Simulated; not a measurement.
# CH₈BNSSi: single points with varied inputs

How do the results and run time of CH₈BNSSi respond when the settings are drawn wide?

Computed with an electronic-structure code, Gaussian basis. Level: the settings change from run to run.

### Step 1. The relaxed structure

The geometry comes from an earlier relaxation with PBE0-D4 in a triple-zeta def2 set; it is a stationary point, not always the lowest conformer.

13 atoms, charge 0, spin multiplicity 1.

Atoms are counted from 1 here; the program's logs count them from 0.

Bond lengths: B1–C2 1.554 Å, B1–S3 2.063 Å, B1–H6 1.195 Å, B1–H7 1.203 Å, C2–S3 1.854 Å, C2–H8 1.086 Å, C2–H9 1.087 Å, S3–Si4 2.181 Å, Si4–N5 1.705 Å, Si4–H10 1.480 Å, Si4–H11 1.478 Å, N5–H12 1.007 Å, N5–H13 1.006 Å. Angles: C2–B1–S3 59.7°, C2–B1–H6 120.5°, C2–B1–H7 118.4°, S3–B1–H6 109.2°, S3–B1–H7 108.9°, H6–B1–H7 120.0°, B1–C2–S3 73.9°, B1–C2–H8 121.9°, B1–C2–H9 120.7°, S3–C2–H8 110.9°, S3–C2–H9 107.4°, H8–C2–H9 112.8°, B1–S3–C2 46.4°, B1–S3–Si4 92.3°, C2–S3–Si4 100.4°, S3–Si4–N5 114.5°, S3–Si4–H10 104.2°, S3–Si4–H11 107.0° and more.

### Step 2. PBE-QIDH/def2-mTZVP

Options: density fitting with cc-pVTZ-jkfit.

The input, in.yaml:

```yaml
crystal:
  periodic: [false, false, false]
  atoms:
    - {symbol: B, position_ang: [-0.969649, 1.092727, 1.407778]}
    - {symbol: C, position_ang: [-0.579316, 1.821963, 0.092650]}
    - {symbol: S, position_ang: [0.874327, 0.763537, 0.543805]}
    - {symbol: Si, position_ang: [0.239986, -1.149569, -0.288201]}
    - {symbol: N, position_ang: [1.360639, -1.860014, -1.358204]}
    - {symbol: H, position_ang: [-0.817591, 1.627993, 2.465718]}
    - {symbol: H, position_ang: [-1.621924, 0.084633, 1.331326]}
    - {symbol: H, position_ang: [-0.988756, 1.528820, -0.870094]}
    - {symbol: H, position_ang: [-0.245402, 2.855955, 0.110273]}
    - {symbol: H, position_ang: [-1.016172, -0.834222, -1.004582]}
    - {symbol: H, position_ang: [0.085805, -2.085310, 0.845450]}
    - {symbol: H, position_ang: [1.586891, -1.446656, -2.247855]}
    - {symbol: H, position_ang: [2.111562, -2.434558, -1.013363]}
basis:
  gaussian: {orbitals: def2-mTZVP, fitting: {mean_field: cc-pVTZ-jkfit}}
hamiltonian: {xc: {name: PBE-QIDH}}
```

Started as:

```console
$ dft run in.yaml --threads 4 --pin off --events-out ev --progress --plain --max-ram 10444MiB
```

The log of the run:

```text
Functional definition: PBE-QIDH
  name "PBE-QIDH"
  cite "Brémond, Sancho-García, Pérez-Jiménez & Adamo, J. Chem. Phys. 141, 031101 (2014) doi:10.1063/1.4890314"
  cite "Perdew, Burke & Ernzerhof, Phys. Rev. Lett. 77, 3865 (1996) doi:10.1103/PhysRevLett.77.3865"
  parameter a = 3^(-1/3)
  parameter c = 1/3
  exchange = (1 - a)*pbe_x + a*exact_x
  correlation = (1 - c)*pbe_c + c*(mp2_os + mp2_ss)
719 factors; integrals over basis functions are off by at most 2.2e-1 eV
mean field evaluation 1: about -22018.9614 eV, gradient 4.9e1 eV
mean field evaluation 2: about -22018.9611 eV, gradient 4.9e1 eV
mean field evaluation 4: about -22024.1678 eV, gradient 3.2e0 eV
mean field evaluation 8: about -22024.2010 eV, gradient 6.3e-2 eV
mean field evaluation 16: about -22024.2010 eV, gradient 1.3e-5 eV
mean field -22024.20097395 eV, -809.3744572530 hartree, gradient 4.1e-6 eV, S^2 0.000000; 0 other end points of the search recorded, 0 dependent functions left out
13 core orbitals not correlated: weight in the atoms' cores, before any rotation towards them, 1.000 or more for the frozen orbitals, at most 0.000 for the correlated occupied ones
reference -22024.20098839 eV, -809.3744577839 hartree; 15, 15 occupied and 97, 97 virtual orbitals, 719 factors
second order -19.09285329 eV of doubles, -0.00000000 eV of singles
Total energy: -22030.56527282 eV, -809.6083409228 hartree
```

Run time: 1.4 s. Hardware: 4 threads of Intel Xeon Platinum 8488C, shared host.

### Step 3. SVWN5/def2-SVP

Options: charge +1, multiplicity 2, relativity set to none, high accuracy.

Changes to in.yaml since step 2:

```diff
@@ -17,3 +17,7 @@
 basis:
-  gaussian: {orbitals: def2-mTZVP, fitting: {mean_field: cc-pVTZ-jkfit}}
-hamiltonian: {xc: {name: PBE-QIDH}}
+  gaussian: {orbitals: def2-SVP}
+total_charge: 1
+magnetization: {spin_polarized: true, initial_magnetization: 1}
+hamiltonian: {xc: {name: SVWN5}, pseudopotentials: {relativity: none}}
+accuracy: high
+output: {forces: true}
```

Launched as before.

The log of the run:

```text
Functional definition: SVWN5
  name "SVWN5"
  cite "Dirac, Proc. Camb. Phil. Soc. 26, 376 (1930) doi:10.1017/S0305004100016108"
  cite "Slater, Phys. Rev. 81, 385 (1951) doi:10.1103/PhysRev.81.385"
  cite "Vosko, Wilk & Nusair, Can. J. Phys. 58, 1200 (1980) doi:10.1139/p80-159"
  exchange = slater_x
  correlation = vwn5_c
2789 factors; integrals over basis functions are off by at most 1.6e-8 eV
mean field evaluation 1: about -21903.7748 eV, gradient 7.3e1 eV
mean field evaluation 2: about -21796.2966 eV, gradient 1.4e2 eV
mean field evaluation 4: about -21923.4930 eV, gradient 3.1e1 eV
mean field evaluation 8: about -21929.8648 eV, gradient 6.3e0 eV
mean field evaluation 16: about -21930.2952 eV, gradient 3.2e-3 eV
mean field evaluation 32: about -21928.6987 eV, gradient 9.1e0 eV
mean field evaluation 64: about -21930.1329 eV, gradient 3.2e-1 eV
mean field -21930.29518237 eV, -805.9234830642 hartree, gradient 9.2e-8 eV, S^2 0.751659; 8 other end points of the search recorded, 0 dependent functions left out
the calculation of the forces begins
reference -21930.29518628 eV, -805.9234832077 hartree; 28, 27 occupied and 90, 91 virtual orbitals, 2789 factors
Total energy: -21930.29518628 eV, -805.9234832077 hartree
Atom 0 at    -0.969649     1.092727     1.407778 Å, force    -0.586987     0.103715    -0.183982 eV/Å
Atom 1 at    -0.579316     1.821963     0.092650 Å, force     0.890889    -0.835473    -0.192946 eV/Å
Atom 2 at     0.874327     0.763537     0.543805 Å, force     0.401465     1.059445    -0.144455 eV/Å
Atom 3 at     0.239986    -1.149569    -0.288201 Å, force    -1.284371    -0.577386     0.729172 eV/Å
Atom 4 at     1.360639    -1.860014    -1.358204 Å, force    -0.131214     0.569396     0.185517 eV/Å
Atom 5 at    -0.817591     1.627993     2.465718 Å, force     0.469184    -0.117725     0.732107 eV/Å
Atom 6 at    -1.621924     0.084633     1.331326 Å, force    -0.420940    -0.249752    -0.040936 eV/Å
Atom 7 at    -0.988756     1.528820    -0.870094 Å, force    -0.429222    -0.337852    -0.578870 eV/Å
Atom 8 at    -0.245402     2.855955     0.110273 Å, force     0.163525     0.780259     0.244140 eV/Å
Atom 9 at    -1.016172    -0.834222    -1.004582 Å, force    -0.195570     0.154782    -0.291494 eV/Å
Atom 10 at     0.085805    -2.085310     0.845450 Å, force     0.040741    -0.090229     0.322432 eV/Å
Atom 11 at     1.586891    -1.446656    -2.247855 Å, force     0.254301     0.406667    -1.112860 eV/Å
Atom 12 at     2.111562    -2.434558    -1.013363 Å, force     0.828199    -0.865846     0.332174 eV/Å
Dipole moment:     0.370683    -0.314881    -0.595619 e Å
```

Run time: 4.9 s. Hardware: 4 threads of Intel Xeon Platinum 8488C, shared host; peak memory 0.49 GiB.

Largest force 1.586 eV/Å, ⟨S²⟩ 0.752.

### Step 4. CAM-B3LYP/pcseg-2

This run has charge -1, multiplicity 2.

Changes to in.yaml since step 3:

```diff
@@ -17,7 +17,5 @@
 basis:
-  gaussian: {orbitals: def2-SVP}
-total_charge: 1
+  gaussian: {orbitals: pcseg-2}
+total_charge: -1
 magnetization: {spin_polarized: true, initial_magnetization: 1}
-hamiltonian: {xc: {name: SVWN5}, pseudopotentials: {relativity: none}}
-accuracy: high
-output: {forces: true}
+hamiltonian: {xc: {name: CAM-B3LYP}}
```

Same command.

The log of the run:

```text
Functional definition: CAM-B3LYP
  name "CAM-B3LYP"
  cite "Yanai, Tew & Handy, Chem. Phys. Lett. 393, 51 (2004) doi:10.1016/j.cplett.2004.06.011"
  cite "Iikura, Tsuneda, Yanai & Hirao, J. Chem. Phys. 115, 3540 (2001) doi:10.1063/1.1383587"
  cite "Becke, Phys. Rev. A 38, 3098 (1988) doi:10.1103/PhysRevA.38.3098"
  cite "Lee, Yang & Parr, Phys. Rev. B 37, 785 (1988) doi:10.1103/PhysRevB.37.785"
  cite "Vosko, Wilk & Nusair, Can. J. Phys. 58, 1200 (1980) doi:10.1139/p80-159"
  parameter alpha = 0.19
  parameter beta = 0.46
  parameter omega = 0.33/bohr
  parameter ac = 0.81
  # Exact exchange under (alpha + beta erf(omega r))/r, Becke's under what is left of 1/r.
  exchange = (1 - alpha - beta)*b88_x + beta*b88_x_sr(omega) + alpha*exact_x + beta*exact_x_lr(omega)
  correlation = (1 - ac)*vwn5_c + ac*lyp_c
1444 factors; their error is unknown
385 factors; integrals over basis functions are off by at most 1.1e-5 eV
mean field evaluation 1: about -22040.5445 eV, gradient 4.0e1 eV
mean field evaluation 2: about -22038.0565 eV, gradient 4.6e1 eV
mean field evaluation 4: about -22047.4191 eV, gradient 1.1e0 eV
mean field evaluation 8: about -22047.4621 eV, gradient 2.7e-1 eV
mean field evaluation 16: about -22047.5092 eV, gradient 1.3e-2 eV
mean field evaluation 32: about -22047.5093 eV, gradient 3.7e-5 eV
mean field -22047.50927294 eV, -810.2310214421 hartree, gradient 5.9e-6 eV, S^2 0.751292; 6 other end points of the search recorded, 0 dependent functions left out
reference -22047.50942732 eV, -810.2310271154 hartree; 29, 28 occupied and 241, 242 virtual orbitals, 1444 factors
Total energy: -22047.50942732 eV, -810.2310271154 hartree
```

It took 14 s on 4 threads of Intel Xeon Platinum 8488C, shared host; peak memory 1.1 GiB.

⟨S²⟩ 0.751.

### Step 5. PBE/aug-cc-pVTZ

This run has coordinates scaled by 1.12, a point charge of 1.00 e beside it.

The input, in.yaml:

```yaml
crystal:
  periodic: [false, false, false]
  atoms:
    - {symbol: B, position_ang: [-1.086007, 1.223854, 1.576711]}
    - {symbol: C, position_ang: [-0.648834, 2.040598, 0.103768]}
    - {symbol: S, position_ang: [0.979246, 0.855161, 0.609062]}
    - {symbol: Si, position_ang: [0.268785, -1.287518, -0.322785]}
    - {symbol: N, position_ang: [1.523915, -2.083216, -1.521189]}
    - {symbol: H, position_ang: [-0.915702, 1.823352, 2.761604]}
    - {symbol: H, position_ang: [-1.816555, 0.094788, 1.491085]}
    - {symbol: H, position_ang: [-1.107406, 1.712279, -0.974505]}
    - {symbol: H, position_ang: [-0.274850, 3.198670, 0.123506]}
    - {symbol: H, position_ang: [-1.138113, -0.934329, -1.125132]}
    - {symbol: H, position_ang: [0.096101, -2.335547, 0.946904]}
    - {symbol: H, position_ang: [1.777317, -1.620255, -2.517598]}
    - {symbol: H, position_ang: [2.364950, -2.726705, -1.134966]}
basis:
  gaussian: {orbitals: aug-cc-pVTZ, point_charges: [{charge: 1.00, position_ang: [6.402, -0.415, 0.311]}]}
hamiltonian: {xc: {name: PBE}}
```

Launched as before.

The log of the run:

```text
Functional definition: PBE
  name "PBE"
  cite "Perdew, Burke & Ernzerhof, Phys. Rev. Lett. 77, 3865 (1996) doi:10.1103/PhysRevLett.77.3865"
  parent pbe
  parameter kappa = 0.804
  parameter beta = 0.06672455060314922
  exchange = pbe_x(kappa = kappa, mu = beta*pi^2/3)
  correlation = pbe_c(beta = beta)
1820 factors; their error is unknown
mean field evaluation 1: about -22016.0326 eV, gradient 8.8e1 eV
mean field evaluation 2: about -21892.2883 eV, gradient 1.8e2 eV
mean field evaluation 4: about -22030.6238 eV, gradient 3.4e1 eV
mean field evaluation 8: about -22033.7254 eV, gradient 6.4e-1 eV
mean field evaluation 16: about -22033.6664 eV, gradient 7.1e-3 eV
mean field -22033.66640995 eV, -809.7223056103 hartree, gradient 4.2e-5 eV, S^2 0.000000; 0 other end points of the search recorded, 0 dependent functions left out
reference -22033.66649309 eV, -809.7223086654 hartree; 28, 28 occupied and 394, 394 virtual orbitals, 1820 factors
Total energy: -22033.66649309 eV, -809.7223086654 hartree
```

Run time: 4.5 s. Hardware: 4 threads of Intel Xeon Platinum 8488C, shared host; peak memory 0.88 GiB.

### Step 6. HSE06/6-31G*

Set apart from the defaults: atoms shaken by 0.08 Å, a grid of angular degree 23.

The input, in.yaml:

```yaml
crystal:
  periodic: [false, false, false]
  atoms:
    - {symbol: B, position_ang: [-1.029790, 1.034326, 1.367780]}
    - {symbol: C, position_ang: [-0.664713, 1.735290, 0.025658]}
    - {symbol: S, position_ang: [0.840894, 0.744724, 0.597806]}
    - {symbol: Si, position_ang: [0.193058, -1.065651, -0.310115]}
    - {symbol: N, position_ang: [1.339058, -1.739817, -1.404742]}
    - {symbol: H, position_ang: [-0.687609, 1.801087, 2.479729]}
    - {symbol: H, position_ang: [-1.668850, 0.280192, 1.310773]}
    - {symbol: H, position_ang: [-0.901569, 1.525560, -0.998806]}
    - {symbol: H, position_ang: [-0.303611, 2.933145, 0.147427]}
    - {symbol: H, position_ang: [-0.986116, -0.840533, -0.967598]}
    - {symbol: H, position_ang: [0.203916, -2.024115, 0.858619]}
    - {symbol: H, position_ang: [1.540960, -1.494119, -2.086149]}
    - {symbol: H, position_ang: [2.155899, -2.432595, -1.048250]}
basis:
  gaussian: {orbitals: "6-31G*", final_grid: {core_spheres: 8, valence_spheres: 7, degree: 23}}
hamiltonian: {xc: {name: HSE06}}
output: {forces: true}
```

Same command.

The log of the run:

```text
Functional definition: HSE06
  name "HSE06"
  cite "Heyd, Scuseria & Ernzerhof, J. Chem. Phys. 118, 8207 (2003) doi:10.1063/1.1564060"
  cite "Krukau, Vydrov, Izmaylov & Scuseria, J. Chem. Phys. 125, 224106 (2006) doi:10.1063/1.2404663"
  cite "Heyd & Scuseria, J. Chem. Phys. 120, 7274 (2004) doi:10.1063/1.1668634"
  cite "Ernzerhof & Perdew, J. Chem. Phys. 109, 3313 (1998) doi:10.1063/1.476928"
  cite "Perdew, Burke & Ernzerhof, Phys. Rev. Lett. 77, 3865 (1996) doi:10.1103/PhysRevLett.77.3865"
  parent pbe
  parameter a = 0.25
  parameter omega = 0.11/bohr
  # The whole range is PBE's own exchange, as in plane waves. The composition of these papers is wPBEh.
  exchange = pbe_x - a*pbe_x_sr(omega) + a*exact_x_sr(omega)
  correlation = pbe_c
1008 factors; integrals over basis functions are off by at most 7.6e-4 eV
135 factors; integrals over basis functions are off by at most 3.5e-7 eV
mean field evaluation 1: about -22019.9172 eV, gradient 6.6e1 eV
mean field evaluation 2: about -22004.7640 eV, gradient 9.9e1 eV
mean field evaluation 4: about -22029.3047 eV, gradient 4.8e0 eV
mean field evaluation 8: about -22029.7180 eV, gradient 5.4e-1 eV
mean field evaluation 16: about -22029.7189 eV, gradient 2.8e-4 eV
mean field -22029.71893151 eV, -809.5772384532 hartree, gradient 5.9e-5 eV, S^2 0.000000; 0 other end points of the search recorded, 0 dependent functions left out
the calculation of the forces begins
reference -22029.71896452 eV, -809.5772396664 hartree; 28, 28 occupied and 71, 71 virtual orbitals, 1008 factors
Total energy: -22029.71896452 eV, -809.5772396664 hartree
Atom 0 at    -1.029790     1.034326     1.367780 Å, force     6.069614     8.588134     2.077339 eV/Å
Atom 1 at    -0.664713     1.735290     0.025658 Å, force     2.092155     4.493235     1.402395 eV/Å
Atom 2 at     0.840894     0.744724     0.597806 Å, force    -0.317193     0.491755    -0.169950 eV/Å
Atom 3 at     0.193058    -1.065651    -0.310115 Å, force     3.188158    -2.008680     1.458181 eV/Å
Atom 4 at     1.339058    -1.739817    -1.404742 Å, force    -4.921510   -12.300540    27.927193 eV/Å
Atom 5 at    -0.687609     1.801087     2.479729 Å, force    -1.158486    -1.709583    -2.123659 eV/Å
Atom 6 at    -1.668850     0.280192     1.310773 Å, force    -5.360740    -6.995186     0.084549 eV/Å
Atom 7 at    -0.901569     1.525560    -0.998806 Å, force    -0.423335    -0.287536    -0.451099 eV/Å
Atom 8 at    -0.303611     2.933145     0.147427 Å, force    -1.090452    -3.352563    -0.576260 eV/Å
Atom 9 at    -0.986116    -0.840533    -0.967598 Å, force    -2.432129     0.535221    -1.171488 eV/Å
Atom 10 at     0.203916    -2.024115     0.858619 Å, force    -0.287161     0.172602    -0.497999 eV/Å
Atom 11 at     1.540960    -1.494119    -2.086149 Å, force     7.578608    10.050810   -27.138744 eV/Å
Atom 12 at     2.155899    -2.432595    -1.048250 Å, force    -2.937530     2.322331    -0.820457 eV/Å
Dipole moment:     0.317808    -0.282814    -0.607090 e Å
```

Run time: 1.2 s. Hardware: 4 threads of Intel Xeon Platinum 8488C, shared host.

Largest force 30.910 eV/Å, dipole 3.56 D.

### Step 7. RPBE/def2-SVP

Set apart from the defaults: unrestricted orbitals, atoms shaken by 0.03 Å, finite nuclei, D3(BJ) with three-body dispersion.

The input, in.yaml:

```yaml
crystal:
  periodic: [false, false, false]
  atoms:
    - {symbol: B, position_ang: [-0.974428, 1.120384, 1.371272]}
    - {symbol: C, position_ang: [-0.602444, 1.820922, 0.091282]}
    - {symbol: S, position_ang: [0.896830, 0.756337, 0.508594]}
    - {symbol: Si, position_ang: [0.210699, -1.186956, -0.320796]}
    - {symbol: N, position_ang: [1.361209, -1.878492, -1.376677]}
    - {symbol: H, position_ang: [-0.884275, 1.686306, 2.473215]}
    - {symbol: H, position_ang: [-1.649871, 0.041081, 1.314297]}
    - {symbol: H, position_ang: [-1.018410, 1.542720, -0.892474]}
    - {symbol: H, position_ang: [-0.228695, 2.807935, 0.063664]}
    - {symbol: H, position_ang: [-1.034669, -0.884364, -1.004000]}
    - {symbol: H, position_ang: [0.031222, -2.079751, 0.852733]}
    - {symbol: H, position_ang: [1.594292, -1.472627, -2.229666]}
    - {symbol: H, position_ang: [2.037074, -2.367401, -1.011351]}
basis:
  gaussian: {orbitals: def2-SVP, nuclear_model: gaussian}
magnetization: {spin_polarized: true, initial_magnetization: 0}
hamiltonian: {xc: {name: RPBE}, dispersion: d3bjatm}
output: {forces: true}
```

Launched as before.

The log of the run:

```text
Functional definition: RPBE
  name "RPBE"
  cite "Hammer, Hansen & Nørskov, Phys. Rev. B 59, 7413 (1999) doi:10.1103/PhysRevB.59.7413"
  cite "Perdew, Burke & Ernzerhof, Phys. Rev. Lett. 77, 3865 (1996) doi:10.1103/PhysRevLett.77.3865"
  parameter kappa = 0.804
  parameter beta = 0.06672455060314922
  exchange = rpbe_x(kappa = kappa, mu = beta*pi^2/3)
  correlation = pbe_c(beta = beta)
1349 factors; their error is unknown
mean field evaluation 1: about -22021.2200 eV, gradient 5.8e1 eV
mean field evaluation 2: about -21968.6504 eV, gradient 1.1e2 eV
mean field evaluation 4: about -22036.7307 eV, gradient 9.0e0 eV
mean field evaluation 8: about -22037.1721 eV, gradient 1.6e-1 eV
mean field evaluation 16: about -22037.0950 eV, gradient 5.6e-4 eV
mean field -22037.09503943 eV, -809.8483054197 hartree, gradient 1.8e-5 eV, S^2 0.000000; 0 other end points of the search recorded, 0 dependent functions left out
the calculation of the forces begins
reference -22037.09507877 eV, -809.8483068651 hartree; 28, 28 occupied and 90, 90 virtual orbitals, 1349 factors
Total energy: -22038.99796060 eV, -809.9182364826 hartree
Atom 0 at    -0.974428     1.120384     1.371272 Å, force    -0.882128    -1.233112     1.780717 eV/Å
Atom 1 at    -0.602444     1.820922     0.091282 Å, force    -0.125918    -0.789837    -1.617844 eV/Å
Atom 2 at     0.896830     0.756337     0.508594 Å, force    -0.138019    -0.134672     0.030528 eV/Å
Atom 3 at     0.210699    -1.186956    -0.320796 Å, force     0.152707     0.514721     0.809306 eV/Å
Atom 4 at     1.361209    -1.878492    -1.376677 Å, force    -5.288787     2.351931    -0.873779 eV/Å
Atom 5 at    -0.884275     1.686306     2.473215 Å, force     0.114753    -0.250026    -0.406710 eV/Å
Atom 6 at    -1.649871     0.041081     1.314297 Å, force     0.475080     0.694715    -0.023210 eV/Å
Atom 7 at    -1.018410     1.542720    -0.892474 Å, force    -0.003877    -0.160665    -0.001349 eV/Å
Atom 8 at    -0.228695     2.807935     0.063664 Å, force     0.521141     1.763581     0.133034 eV/Å
Atom 9 at    -1.034669    -0.884364    -1.004000 Å, force    -0.668539     0.221062    -0.457607 eV/Å
Atom 10 at     0.031222    -2.079751     0.852733 Å, force     0.091732    -0.202567     0.067145 eV/Å
Atom 11 at     1.594292    -1.472627    -2.229666 Å, force     0.530748     1.023280    -2.119382 eV/Å
Atom 12 at     2.037074    -2.367401    -1.011351 Å, force     5.221108    -3.798411     2.679152 eV/Å
Dipole moment:     0.423382    -0.262426    -0.640058 e Å
```

Wall time 1.5 s (4 threads of Intel Xeon Platinum 8488C, shared host).

Largest force 6.990 eV/Å, dipole 3.90 D, ⟨S²⟩ 0.000.

[end of part 1 of 2]
